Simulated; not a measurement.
**Ge (Cmcm): check of PAW against all-electron LAPW from a Python script**

A script is to give a check of PAW against all-electron LAPW; the system is Ge (Cmcm).

Computed with an electronic-structure code through its Python package. The levels of theory stand in the script.

## 1. The structure

Symmetry: Cmcm, No. 63, orthorhombic system. Conventional cell: a = 2.976 Å, b = 5.189 Å, c = 4.728 Å, α = 90.00°, β = 90.00°, γ = 90.00°. Around Ge (site symmetry m2m) lie 12 Ge at 2.92 to 2.99 Å.

The script holds or builds the structure itself.

## 2. The code

run_paw_lapw.py

```python
import dft as az
import numpy as np
from pymatgen.core import Lattice, Structure
from pymatgen.io.ase import AseAtomsAdaptor

FILLING = "Fermi-Dirac"
WIDTH_EV = 0.15
MESH = (13, 13, 7)


def count_gap(report):
    # lowest empty less highest filled band, counting bands; zero where they overlap
    return max(report.get("gap_by_band_count_ev") or 0.0, 0.0)

pmg_structure = Structure(
    Lattice([[1.488053, -2.59469, 0.0], [1.488053, 2.59469, 0.0], [0.0, 0.0, 4.727596]]),
    ["Ge", "Ge"],
    [
        [0.666553, 0.333447, 0.25],
        [0.333447, 0.666553, 0.75],
    ],
)
system = az.Crystal.from_ase(AseAtomsAdaptor.get_atoms(pmg_structure))

base = (
    system.calculation()
    .occupations(FILLING, width=WIDTH_EV)
    .functional(az.Functional.PBESOL)
    .kpoints(*MESH)
    .stress()
    .forces()
    .band_table()
)
variants = {
    "PAW": base.pseudopotentials("paw"),
    "LAPW": base.pseudopotentials("all_electron", lapw=True),
}
rows = []
for label, variant in variants.items():
    summary = variant.run().report
    levels = np.array(summary["eigenvalues_ev"][0]) - summary["fermi_energy_ev"]
    print(label, "levels at the first k-point near E_F:", np.round(levels[np.abs(levels) < 5], 3))
    rows.append((label, summary["n_electrons"], np.trace(summary["stress_gpa"]) / 3, count_gap(summary)))
print("     treatment  electrons in bands           P GPa  gap by band count eV")
for row in rows:
    print(f"{str(row[0]):>14s}  {row[1]:18.1f}  {row[2]:14.3f}  {row[3]:20.3f}")
```

## 3. The calls as engine input

The engine receives this input (first run):

```yaml
crystal:
  lattice:
    - [1.488053, -2.59469, 0.0]
    - [1.488053, 2.59469, 0.0]
    - [0.0, 0.0, 4.727596]
  atoms:
    - { symbol: Ge, position: [0.666553, 0.33344700000000005, 0.25] }
    - { symbol: Ge, position: [0.33344700000000005, 0.666553, 0.75] }
kpoints:
  mp_grid:
    grid: [13, 13, 7]
hamiltonian:
  xc: pbesol
  pseudopotentials:
    kind: paw
scf:
  occupations:
    method: fermi_dirac
    width: 0.15
output:
  forces: true
  stress: true
  eigenvalues: true
```

## 4. Running it

On the command line:

```
$ python run_paw_lapw.py
```

What it wrote:

```text
DeckWarning: basis.ecutwfc = 420 eV, auto-derived from the records' recommended cutoffs: set by Ge (normal level)
PAW levels at the first k-point near E_F: []
LAPW levels at the first k-point near E_F: []
     treatment  electrons in bands           P GPa  gap by band count eV
           PAW                28.0           0.536                 0.000
          LAPW                44.0           0.575                 0.000
```

(Warnings from the package without file and line.)

Run time: 27 s. Hardware: 1 thread of Intel Xeon 6975P-C (Granite Rapids), shared host; peak memory 0.8 GiB.

## 5. Inputs of later runs

The engine's inputs for the other runs:

Run 2, against run 1:

```diff
@@ -15 +15,2 @@
-    kind: paw
+    kind: all_electron
+    lapw: {}
```

## 6. The runs side by side

From the records of these 2 runs:

```csv
run,potentials,energy (eV/atom),pressure (GPa),SCF cycles,CPU time (s)
1,paw,-4253.2385,0.54,6,2.9
2,all_electron,-57074.5799,0.58,7,23
```

Energies are free energies F = E - TS of the smeared occupations. Totals under unlike functionals or potentials can't be compared directly.

## 7. Results

```
              quantity     value
         runs compared         2
difference in pressure  0.04 GPa
```

**Reading.** PAW gives 0.536 GPa and LAPW 0.575 GPa, 0.039 GPa apart. They took 2.9 and 22.9 s of processor time. What to keep in mind:
- The computed bands are complete only to about 1.5 eV above the Fermi level.
- Within a few hundredths of an angstrom the cell has the higher group P6_3/mmc; the lower one is a small distortion.
- The smearing is wide enough that free energy and stress hold a thermal part of the electrons.
- This isn't the structure that Ge takes at ambient conditions.
- Pressure is positive in compression; the treatments may keep other shells as core, so totals and counts of electrons can differ.
